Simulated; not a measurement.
# TiW3Se: what a guessed cell relaxes into

Aim: relax a trial structure of TiW3Se and see where it ends.

Method: DFT PBE, scalar-relativistic, plane waves, PAW.

## Step 1: The structure to begin with

Symmetry: Pm-3m, No. 221, cubic system. Conventional cell: a = 4.252 Å, b = 4.252 Å, c = 4.252 Å, α = 90.00°, β = 90.00°, γ = 90.00°. Around Ti (site symmetry m-3m) lie 6 W at 2.13 Å. Around W (site symmetry 4/mmm) lie 2 Ti at 2.13 Å and 8 W at 3.01 Å and 4 Se at 3.01 Å. Se (site symmetry m-3m) has 12 W at 3.01 Å as nearest neighbours.

Structure file:

```cif
data_structure
_symmetry_space_group_name_H-M 'Pm-3m'
_symmetry_Int_Tables_number 221
_cell_length_a 4.2524
_cell_length_b 4.2524
_cell_length_c 4.2524
_cell_angle_alpha 90.000
_cell_angle_beta 90.000
_cell_angle_gamma 90.000
_cell_volume 76.90
loop_
_atom_site_label
_atom_site_type_symbol
_atom_site_symmetry_multiplicity
_atom_site_Wyckoff_symbol
_atom_site_fract_x
_atom_site_fract_y
_atom_site_fract_z
_atom_site_occupancy
Ti1 Ti 1 b 0.50000 0.50000 0.50000 1
W1 W 3 c 0.00000 0.50000 0.50000 1
Se1 Se 1 a 0.00000 0.00000 0.00000 1
```

The cell is invented: species swapped into a database cell of TlHPd3 (Pm-3m, No. 221), with Se on the Tl sites, Ti on the H sites and W on the Pd sites. Lengths come from tabulated atomic sizes and are only a guess.

## Step 2: The guess as it stands, on a coarse mesh

Contents of input.yaml:

```yaml
crystal:
  lattice:
    - [4.25240735, 0.0, 0.0]
    - [0.0, 4.25240735, 0.0]
    - [0.0, 0.0, 4.25240735]
  atoms:
    - { symbol: Ti, position: [0.5, 0.5, 0.5], spin: 1.0 }
    - { symbol: W, position: [0.0, 0.5, 0.5] }
    - { symbol: W, position: [0.5, 0.5, 0.0] }
    - { symbol: W, position: [0.5, 0.0, 0.5] }
    - { symbol: Se, position: [0.0, 0.0, 0.0] }
basis:
  ecutwfc: 420
kpoints:
  mp_grid: { grid: [4, 4, 4] }
hamiltonian:
  xc: pbe
scf:
  occupations: { method: gaussian, width: 0.1 }
  lower_state_search: "off"
output:
  forces: true
  stress: true
  eigenvalues: true
  populations: true
magnetization:
  spin_polarized: true
```

Run with:

```
$ dft run input.yaml --threads 1 --pin off --max-ram 2560MiB --backend cpu --events-out ev --progress --plain --runs-dir out
```

The program printed (excerpt; [...] marks lines left out):

```text
Warning: RAYON_NUM_THREADS=1 ignored (pool sized by the plan → 1); use --threads N
[...]
Pseudopotentials: kind: paw
Pseudopotential: Ti, paw, valence charge 12, recommended cutoff 420 eV (normal), Ti.paw
Pseudopotential: W, paw, valence charge 14, recommended cutoff 420 eV (normal), W.paw
Pseudopotential: Se, paw, valence charge 16, recommended cutoff 420 eV (normal), Se.paw
Functional definition: PBE
[...]
Crystal: 5 atoms, lattice volume = 76.896 Å³
Basis set: ecut = 420 eV, 1503 PW (Γ), exchange–correlation on 60×60×60 points (8 copies of the dense FFT grid, shifted against one another)
Bands: 43, of which v1, the nominal top of the filled ones, is band 35 counted from 1 (34 counted from 0)
Symmetry: 48 space group operations
Space group: Pm-3m (ITA 221), of the structure as read, at distance tolerance 4.3e-5 Å
Magnetic group: BNS 221.92 (UNI 1594), of the structure as read, at distance tolerance 4.3e-5 Å
k-points: 10 of 64
[...]
Starting moments: Σ|m| = 1 μB on 1 of 5 sites
[...]
SCF iter   1: F=—  HF=-39128.995340 eV  |F-HF|=—  |Δ(HF+E_count)|=         —  Δρ=1.69e-1 (↑1.30e-1 ↓1.69e-1)  dr2=1.43e2  dr2_m=3.18e-1  M=0.392 μB ∫|m|=0.413 μB  β_m=0.30  ethr=3.10e-3  ⟨swp⟩=5.3  Hψ=3162  notcnv=0
[...]
spin=Collinear: Kerker preconditioning applied to the charge; magnetization (m = ρ↑ − ρ↓) channel mixes plain (no charge-response kernel on spin).
[...]
spin-set hold released at iteration 7 (site moments contracting): the magnetisation degrees of freedom join the quasi-Newton model from the next iteration; the mixer history was flushed
[...]
WARN: the starting moments were not kept: the SCF closed with an absolute magnetisation of 9.1e-6 μB, where they sum to 1 μB in size (1 site). That is at most 0.1 of that sum. Measured as dr2_m measures the in/out step, that magnetisation stands 5.3e-12 eV from none, at or under the [...]
SCF converged after 15 iterations
Magnetization: -0.0000 μB (35.0000 up, 35.0000 down)
Absolute magnetization: 0.0000 μB (∫|ρ↑−ρ↓|, with the PAW one-centre terms)
Spin contamination: 0.0000 ħ² per cell (⟨S²⟩ above its minimum at these occupations)
Per-site moments (μB) at R_I (Å): [(-1.2988748696298026e-6, 0.8770590159375001), (7.354823023214224e-7, 0.8770590159375001), (7.354823022590669e-7, 0.8770590159375001), (7.354823023230738e-7, 0.8770590159375001), (-9.384755382234819e-7, 1.2403487553404131)]
Free energy (F): -39110.044001 eV
[...]
E sigma→0 (E₀):  -39110.036386 eV
Entropy (-TS):   -0.015230 eV (-3.046 meV/atom)
Fermi energy:    20.386449 eV
[...]
--- Forces (eV/Å), atoms counted from 1 ---
  atom   1  Ti     0.00000000     0.00000000    -0.00000000
  atom   2  W      0.00000000     0.00000000     0.00000000
  atom   3  W     -0.00000000     0.00000000    -0.00000000
  atom   4  W     -0.00000000    -0.00000000     0.00000000
  atom   5  Se    -0.00000000     0.00000000     0.00000000
[...]
--- Stress (GPa, compression-positive) ---
       52.328631       0.000000       0.000000
        0.000000      52.328631       0.000000
        0.000000       0.000000      52.328631
  P = ⅓ Tr σ = 52.3286 GPa (523.286 kbar)
--- Band table (eV; the first three rows and the last of 20) ---
[...]
--- Löwdin populations: 5 sites ---
  site symbol       q [e]    m [muB]
     0     Ti     12.2792    -0.0000
     1      W     13.8022     0.0000
     2      W     13.8022     0.0000
     3      W     13.8022     0.0000
     4     Se     15.9341    -0.0000
  spilling = 0.005429 (of n_electrons = 70.000000)
```

Run time: 4 s. Hardware: 1 thread of Intel Xeon 6975P-C (Granite Rapids), shared host; peak memory 0.42 GiB.

Site by site:

| atom | Löwdin electrons |
| --- | --- |
| Ti1 | 12.28 |
| W2 | 13.80 |
| W3 | 13.80 |
| W4 | 13.80 |
| Se5 | 15.93 |

The Löwdin counts miss 0.38 of the 70 electrons, which the atomic orbitals do not span, so they are no charges.

Read-out: pressure 52.3 GPa, largest force 0.00 eV/Å, gap on this mesh none (metal). A cheap, loose relaxation comes first.

## Step 3: Coarse relaxation

Changes to input.yaml since step 2:

```diff
@@ -27 +27,6 @@
   spin_polarized: true
+relax:
+  adjacent_minimum: "off"
+  f_tol: 0.04
+  max_steps: 70
+  cell: { stress_tol: 0.4 }
```

Run with:

```
$ dft run input.yaml --threads 1 --pin off --max-ram 2560MiB --backend cpu --events-out ev --progress --plain --runs-dir out
```

The program printed:

```text
Warning: RAYON_NUM_THREADS=1 ignored (pool sized by the plan → 1); use --threads N
Engine: dft, x86_64-unknown-linux-gnu
[... 5 set-up lines as earlier in the session ...]
  parameter kappa = 0.804
  parameter beta = 0.06672455060314922
  exchange = pbe_x(kappa = kappa, mu = beta*pi^2/3)
  correlation = pbe_c(beta = beta)
Crystal: 5 atoms, lattice volume = 76.896 Å³
Basis set: ecut = 420 eV, 1503 PW (Γ), exchange–correlation on 60×60×60 points (8 copies of the dense FFT grid, shifted against one another)
Bands: 43, of which v1, the nominal top of the filled ones, is band 35 counted from 1 (34 counted from 0)
[... 2 set-up lines as earlier in the session ...]
Magnetic group: BNS 221.92 (UNI 1594), of the structure as read, at distance tolerance 4.3e-5 Å
k-points: 10 of 64
Non-local potential: Ti, projectors of the file, l = 0: 3, l = 1: 2, l = 2: 3, l = 3: 1
Non-local potential: W, projectors of the file, l = 0: 3, l = 1: 2, l = 2: 2, l = 3: 1
Non-local potential: Se, projectors of the file, l = 0: 2, l = 1: 2, l = 2: 3, l = 3: 1
PAW form: soft (Blöchl's): semilocal exchange-correlation on the pseudo side does not see the compensation charge
PAW one-centre angular grid: Ti, 590 points (default); XC on 64 Gauss nodes
PAW one-centre angular grid: W, 590 points (default); XC on 64 Gauss nodes
PAW one-centre angular grid: Se, 590 points (default); XC on 64 Gauss nodes
Initial density: superposition of atomic densities (chi_scale 0.1, normalization cell, long waves kept (reshape's long-wave potential 0.00 eV rms))
Starting moments: Σ|m| = 1 μB on 1 of 5 sites
Initial wavefunctions: pseudopotential atomic-orbital guess
Functional: x = pbe(κ = 0.804, μ = 0.2195149727645171), c = pbe(β = 0.06672455060314922)
SCF iter   1: F=—  HF=-39128.995340 eV  |F-HF|=—  |Δ(HF+E_count)|=         —  Δρ=1.69e-1 (↑1.30e-1 ↓1.69e-1)  dr2=1.43e2  dr2_m=3.18e-1  M=0.392 μB ∫|m|=0.413 μB  β_m=0.30  ethr=3.10e-3  ⟨swp⟩=5.3  Hψ=3162  notcnv=0
preconditioner: auto → Kerker (q_TF=auto, 2.686 Å⁻¹)  [metal: Δε(μ)=0.082 eV  Ē_g=6.452 eV  σ=0.100 eV  W_gap=0.43  n_scr=26 (ndim 8)  ℏωp=22.4 eV  f_vac=0.000  D(μ)=4.71/eV (n_scr^D=56)]
spin=Collinear: Kerker preconditioning applied to the charge; magnetization (m = ρ↑ − ρ↓) channel mixes plain (no charge-response kernel on spin).
SCF iter   2: F=—  HF=-39113.804691 eV  |F-HF|=—  |Δ(HF+E_count)|=    1.52e1  Δρ=4.63e-2 (↑4.44e-2 ↓4.63e-2)  dr2=1.51e1  dr2_m=2.70e-1  M=0.149 μB ∫|m|=0.192 μB  β_m=0.30  ethr=3.10e-3  ⟨swp⟩=3.5  Hψ=2063  notcnv=0  defer=30
SCF iter   3: F=—  HF=-39111.728719 eV  |F-HF|=—  |Δ(HF+E_count)|=    2.08e0  Δρ=3.29e-2 (↑3.29e-2 ↓2.94e-2)  dr2=6.19e0  dr2_m=1.42e-1  M=0.182 μB ∫|m|=0.201 μB  β_m=0.30  ethr=3.10e-3  ⟨swp⟩=2.8  Hψ=1432  notcnv=0  defer=29
SCF iter   4: F=—  HF=-39110.059997 eV  |F-HF|=—  |Δ(HF+E_count)|=    1.67e0  Δρ=1.61e-2 (↑1.61e-2 ↓1.15e-2)  dr2=1.65e-1  dr2_m=9.32e-2  M=0.063 μB ∫|m|=0.116 μB  β_m=0.30  ethr=3.10e-3  ⟨swp⟩=3.0  Hψ=1706  notcnv=0  defer=29
SCF iter   5: F=—  HF=-39110.044070 eV  |F-HF|=—  |Δ(HF+E_count)|=   1.59e-2  Δρ=1.15e-2 (↑1.15e-2 ↓8.95e-3)  dr2=6.07e-2  dr2_m=5.30e-2  M=0.044 μB ∫|m|=0.090 μB  β_m=0.30  ethr=2.36e-4  ⟨swp⟩=2.5  Hψ=1762  notcnv=0  defer=32
SCF iter   6: F=—  HF=-39110.035675 eV  |F-HF|=—  |Δ(HF+E_count)|=   8.39e-3  Δρ=7.16e-3 (↑6.02e-3 ↓7.16e-3)  dr2=3.94e-3  dr2_m=2.97e-2  M=0.035 μB ∫|m|=0.071 μB  β_m=0.30  ethr=8.67e-5  ⟨swp⟩=2.0  Hψ=1575  notcnv=0  defer=32
SCF iter   7: F=—  HF=-39110.038578 eV  |F-HF|=—  |Δ(HF+E_count)|=   2.90e-3  Δρ=5.29e-3 (↑4.60e-3 ↓5.29e-3)  dr2=1.94e-3  dr2_m=1.68e-2  M=0.027 μB ∫|m|=0.056 μB  β_m=0.30  ethr=5.63e-6  ⟨swp⟩=2.0  Hψ=1435  notcnv=0  defer=32
Mixer restart at iter 7: flushing history
spin-set hold released at iteration 7 (site moments contracting): the magnetisation degrees of freedom join the quasi-Newton model from the next iteration; the mixer history was flushed
SCF iter   8: F=—  HF=-39110.040992 eV  |F-HF|=—  |Δ(HF+E_count)|=   2.41e-3  Δρ=3.99e-3 (↑3.47e-3 ↓3.99e-3)  dr2=1.12e-3  dr2_m=9.59e-3  M=0.020 μB ∫|m|=0.044 μB  β_m=0.65  ethr=2.77e-6  ⟨swp⟩=2.0  Hψ=1356  notcnv=0  defer=32
SCF iter   9: F=—  HF=-39110.044367 eV  |F-HF|=—  |Δ(HF+E_count)|=   3.38e-3  Δρ=2.66e-4 (↑2.66e-4 ↓2.00e-4)  dr2=8.47e-5  dr2_m=2.81e-5  M=0.002 μB ∫|m|=0.006 μB  β_m=0.63  ethr=1.60e-6  ⟨swp⟩=2.4  Hψ=1460  notcnv=0  defer=32
SCF iter  10: F=—  HF=-39110.043997 eV  |F-HF|=—  |Δ(HF+E_count)|=   3.70e-4  Δρ=1.08e-4 (↑1.08e-4 ↓8.10e-5)  dr2=1.72e-5  dr2_m=3.71e-6  M=0.001 μB ∫|m|=0.003 μB  β_m=0.80  ethr=1.21e-7  ⟨swp⟩=2.0  Hψ=1453  notcnv=0  defer=32
SCF iter  11: F=—  HF=-39110.044002 eV  |F-HF|=—  |Δ(HF+E_count)|=   4.53e-6  Δρ=3.06e-5 (↑3.06e-5 ↓2.59e-5)  dr2=2.14e-6  dr2_m=1.52e-7  M=0.000 μB ∫|m|=0.001 μB  β_m=0.90  ethr=2.46e-8  ⟨swp⟩=2.0  Hψ=1106  notcnv=0  defer=32
SCF iter  12: F=—  HF=-39110.044002 eV  |F-HF|=—  |Δ(HF+E_count)|=   1.76e-7  Δρ=1.80e-5 (↑1.80e-5 ↓1.68e-5)  dr2=1.30e-6  dr2_m=1.76e-9  M=0.000 μB ∫|m|=0.000 μB  β_m=0.78  ethr=3.06e-9  ⟨swp⟩=2.0  Hψ=1390  notcnv=0  defer=32
iter 13 did not close the SCF: its close was put off for a magnetic moment that had not settled (scf_convergence_deferred on its scf_iter line)
SCF iter  13: F=-39110.044001 eV  HF=-39110.044001 eV  |F-HF|=1.82e-8  |Δ(HF+E_count)|=   2.04e-7  Δρ=4.49e-6 (↑4.11e-6 ↓4.49e-6)  dr2=5.97e-8  dr2_m=2.84e-9  M=0.000 μB ∫|m|=0.000 μB  β_m=0.89  ethr=1.43e-10  ⟨swp⟩=9.2  Hψ=3747  notcnv=0
iter 14 did not close the SCF: its close was put off for a magnetic moment that had not settled (scf_convergence_deferred on its scf_iter line)
SCF iter  14: F=-39110.044001 eV  HF=-39110.044001 eV  |F-HF|=1.81e-9  |Δ(HF+E_count)|=   8.27e-9  Δρ=1.33e-6 (↑1.33e-6 ↓8.17e-7)  dr2=2.92e-9  dr2_m=4.33e-10  M=-0.000 μB ∫|m|=0.000 μB  β_m=0.94  ethr=8.53e-11  ⟨swp⟩=2.0  Hψ=2507  notcnv=0
SCF iter  15: F=-39110.044001 eV  HF=-39110.044001 eV  |F-HF|=5.09e-11  |Δ(HF+E_count)|=  1.60e-10  Δρ=2.87e-7 (↑1.91e-7 ↓2.87e-7)  dr2=1.19e-10  dr2_m=2.00e-11  M=-0.000 μB ∫|m|=0.000 μB  ethr=4.17e-12  ⟨swp⟩=1.9  Hψ=2103  notcnv=0
WARN: the starting moments were not kept: the SCF closed with an absolute magnetisation of 9.1e-6 μB, where they sum to 1 μB in size (1 site). That is at most 0.1 of that sum. Measured as dr2_m measures the in/out step, that magnetisation stands 5.3e-12 eV from none, at or under the dr2_threshold of 1.0e-7 eV: it is no larger than a step whose dr2_m would equal this threshold. The system may hold no moment; this SCF shows only that its start led to no more than that. To try another start: raise the starting moments (crystal.atoms[].spin, magnetization.per_species, magnetization.initial_magnetization, or on a non-collinear deck that types none of these the spinor_matrix: blocks that start its atoms; where the total moment is fixed, keep their sum and leave initial_magnetization as it is; typed ones take the place of any that the run laid by itself, positive ones on a crystal's lanthanoids without a Hubbard term where scf.initial_density.shell_occupations: [] is typed) or, if the notice of its spin-set hold's release reads "site moments contracting" or "site moments show no strong build", lengthen the hold (scf.mixing.spin_hold: { on: { confirm: 4 } }). Each may lead to a state that holds a moment. A second SCF, from the converged charge density, with the starting moments and any scf.initial_density.shell_occupations laid on it anew, would have followed, and was not run: the deck does not ask for one (magnetization.retry_lost_moments is false, the default). To let it run, set magnetization.retry_lost_moments: true and run the deck again, where that key's refused combinations let it; where memory then withholds it, that run's warning says so.
SCF 1 converged in 15 iterations: F = -39110.044001 eV  dr2 = 1.19e-10
relax step   1: F+E_penalty+E_count = -39110.04400148 eV  Δ(F+E_penalty+E_count) = +0.000e0 eV  max|allowed force component| = 3.860e-29 eV/Å  Δτ_max = 0.0000 Å  P = +52.329 GPa  Ω = 76.896 Å³  (15 SCF iters, dr2 threshold 1.00e-7 eV, accepted)
[... 18 lines left out ...]
relax step   2: F+E_penalty+E_count = -39112.42057557 eV  Δ(F+E_penalty+E_count) = -2.377e0 eV  max|allowed force component| = 1.912e-29 eV/Å  Δτ_max = 0.0000 Å  P = +16.384 GPa  Ω = 88.699 Å³  energy of the carried Pulay correction = -5.694e-3 eV  (9 SCF iters, dr2 threshold 5.00e-7 eV, accepted)
[... 20 lines left out ...]
relax step   3: F+E_penalty+E_count = -39112.83456566 eV  Δ(F+E_penalty+E_count) = -4.140e-1 eV  max|allowed force component| = 1.420e-29 eV/Å  Δτ_max = 0.0000 Å  P = +4.362 GPa  Ω = 95.356 Å³  energy of the carried Pulay correction = -8.564e-3 eV  (10 SCF iters, dr2 threshold 5.00e-7 eV, accepted)
[... 19 lines left out ...]
relax step   4: F+E_penalty+E_count = -39112.87374356 eV  Δ(F+E_penalty+E_count) = -3.918e-2 eV  max|allowed force component| = 5.648e-29 eV/Å  Δτ_max = 0.0000 Å  P = +0.556 GPa  Ω = 98.024 Å³  energy of the carried Pulay correction = -9.654e-3 eV  (10 SCF iters, dr2 threshold 5.00e-7 eV, accepted)
[... 14 lines left out ...]
relax step   5: F+E_penalty+E_count = -39112.87430107 eV  Δ(F+E_penalty+E_count) = -5.575e-4 eV  max|allowed force component| = 8.136e-29 eV/Å  Δτ_max = 0.0000 Å  P = -0.003 GPa  Ω = 98.447 Å³  energy of the carried Pulay correction = -9.823e-3 eV  (7 SCF iters, dr2 threshold 5.00e-7 eV, accepted)
[... 13 lines left out ...]
relax step   6: F+E_penalty+E_count = -39112.88552152 eV  Δ(F+E_penalty+E_count) = -1.122e-2 eV  max|allowed force component| = 7.524e-29 eV/Å  Δτ_max = 0.0000 Å  P = +0.136 GPa  Ω = 98.447 Å³  stress off target by 1.36e-1 GPa  SCF on the basis re-selected at this cell (its energy is not comparable with the rows above)  (6 SCF iters)
basis re-selected at this cell: Δ(F+E_penalty+E_count) = -1.122e-2 eV, ΔP = +0.139 GPa vs the last step (what re-selecting the basis moved, of the pressure what is left beyond the Pulay correction that the steps carried, after the strain that the cell walked since its last selection, with what the two solves' SCF thresholds leave and, on support functions, any second-order correction that the steps lacked; it is no measure of the basis error at this ecutwfc). The dense FFT grid was sized anew with the basis: this SCF ran on 32×32×32 points, the steps before it on 30×30×30, so part of this shift can come from that change (see relax.cell in the input reference). This SCF's stress stands 1.36e-1 GPa from its target on what of the cell is left free (relax.cell.stress_tol is 4.00e-1 GPa) and its largest allowed force component is 7.52e-29 eV/Å (relax.f_tol is 4.00e-2 eV/Å): within both
SCF converged after 6 iterations
Magnetization: -0.0000 μB (35.0000 up, 35.0000 down)
Absolute magnetization: 0.0000 μB (∫|ρ↑−ρ↓|, with the PAW one-centre terms)
Spin contamination: 0.0000 ħ² per cell (⟨S²⟩ above its minimum at these occupations)
Per-site moments (μB) at R_I (Å): [(8.644274888989653e-9, 0.9523473478502184), (-7.760780949502901e-7, 0.9523473478502184), (-7.760780949511134e-7, 0.9523473478502187), (-7.760780953604942e-7, 0.9523473478502187), (6.202326650591376e-8, 1.3468225354198269)]
Free energy (F): -39112.885522 eV
Harris-Foulkes:  -39112.885522 eV  (|F-HF|=5.97e-10)
Internal energy: -39112.858191 eV  (E = F + TS)
E sigma→0 (E₀):  -39112.871856 eV
Entropy (-TS):   -0.027331 eV (-5.466 meV/atom)
Fermi energy:    15.045215 eV
--- Per-component energies (eV) ---
  E_band       = -969.723012
  E_kinetic    = 1739.331138
  E_local      = -5810.710331  (includes V_loc(G=0)·N_el)
  E_nonlocal   = -570.944611
  E_hartree    = 2469.433761
  E_xc         = -995.173433
  E_vxc        = -927.159398  (∫ρ·V_xc dr)
  E_paw        = -28653.901331  (= ΣΔE_a)
  E_vpaw       = -339.106852  (= ΣTr[D̂ρ^β])
  E_aug_tail   = -0.000650  (compensation charges beyond the density's cutoff)
  E_ewald      = -7290.892734
  E_smearing   = -0.027331  (= −TS)
  E_closure    = 0.000000  (closes the sum)
  Σ components = -39112.885522   (vs F -39112.885522, Δ=0.00e0)
--- Forces (eV/Å), atoms counted from 1 ---
  atom   1  Ti     0.00000000     0.00000000     0.00000000
  atom   2  W      0.00000000     0.00000000    -0.00000000
  atom   3  W     -0.00000000     0.00000000    -0.00000000
  atom   4  W      0.00000000     0.00000000     0.00000000
  atom   5  Se    -0.00000000    -0.00000000    -0.00000000
  max |Σ_I F_I| component: 1.44e-28 eV/Å
--- Stress (GPa, compression-positive) ---
        0.135970       0.000000      -0.000000
        0.000000       0.135970       0.000000
       -0.000000       0.000000       0.135970
  P = ⅓ Tr σ = 0.1360 GPa (1.360 kbar)
--- Band table (eV; the first three rows and the last of 20) ---
  k-point 0 ↑: bands = ["-59.1622", "-59.1416", "-59.1416", "-40.3094", "-33.8265", "-33.8265", "-33.8265", "-33.8264", "-33.8264", "-23.7383", "-23.7383", "-23.7383", "-23.3669", "-23.3669", "-23.3669", "-23.3428", "-23.3428", "-23.3428", "-16.4805", "-16.4805", "-16.4805", "1.3773", "9.6629", "10.7018", "10.7018", "10.7018", "11.7166", "11.7166", "11.8529", "11.8529", "11.8529", "12.6595", "12.6595", "13.4575", "15.2355", "15.2355", "15.2355", "17.5025", "17.6438", "17.6438", "17.6438", "18.9723", "18.9723"]
[... 3 lines left out ...]
--- Relaxed structure (5 steps of the walk, 5 accepted, 1 SCFs on fresh bases) ---
  F+E_penalty+E_count = -39112.88552152 eV   max|allowed force component| = 7.524e-29 eV/Å   (the final SCF, on the basis selected at the relaxed cell)
  cell:  # Å, volume = 98.4474 Å³
    - [4.617441686546514, -7.94446102059735e-34, -9.950638046000719e-34]
    - [1.2598791719533168e-33, 4.617441686546515, -6.419766481290786e-35]
    - [-2.0222264416065976e-33, -4.493836536903551e-34, 4.617441686546515]
  atoms:
    - { symbol: Ti, position: [0.49999999999999994, 0.5, 0.5] }
    - { symbol: W, position: [1.358710339251979e-35, 0.5, 0.5] }
    - { symbol: W, position: [0.49999999999999994, 0.5, 1.1322586160451225e-36] }
    - { symbol: W, position: [0.49999999999999994, -7.807866706465036e-36, 0.5] }
    - { symbol: Se, position: [-7.699358589102166e-35, 2.946231273832507e-35, 3.9629051561561315e-36] }
--- Löwdin populations: 5 sites ---
  site symbol       q [e]    m [muB]
     0     Ti     12.1736    -0.0000
     1      W     13.7792    -0.0000
     2      W     13.7792    -0.0000
     3      W     13.7792    -0.0000
     4     Se     16.0774     0.0000
  spilling = 0.005875 (of n_electrons = 70.000000)
```

It took 20 s on 1 thread of Intel Xeon 6975P-C (Granite Rapids), shared host; peak memory 0.48 GiB.

The steps of the relaxation:

```
step  energy from step 1 (eV/cell)  largest force component (eV/Å)  pressure (GPa)  volume (Å³)
   1                        0.0000                          0.0000           52.33        76.90
   2                       -2.3766                          0.0000           16.38        88.70
   3                       -2.7906                          0.0000            4.36        95.36
   4                       -2.8297                          0.0000            0.56        98.02
   5                       -2.8303                          0.0000            0.00        98.45
   6                       -2.8415                          0.0000            0.14        98.45
```

Step 1 is the start. Step 6 repeats the geometry before it on a plane-wave basis chosen anew for that cell, so its energy need not be comparable with the rows above.

|  | before | after | change |
| --- | --- | --- | --- |
| a (Å) | 4.252 | 4.617 | +8.6 % |
| b (Å) | 4.252 | 4.617 | +8.6 % |
| c (Å) | 4.252 | 4.617 | +8.6 % |
| volume (Å³/atom) | 15.38 | 19.69 | +28.0 % |
| shortest distance (Å) | 2.126 | 2.309 | +8.6 % |
| space group (0.01 Å) | Pm-3m | Pm-3m | same |

Forces and stress were held to the start's 48 operations: a distortion of lower symmetry was not tested.

Per atom:

| atom | Löwdin electrons |
| --- | --- |
| Ti1 | 12.17 |
| W2 | 13.78 |
| W3 | 13.78 |
| W4 | 13.78 |
| Se5 | 16.08 |

The Löwdin counts miss 0.41 of the 70 electrons, which the atomic orbitals do not span, so they are no charges.

(Part 1 of 2 ends here.)
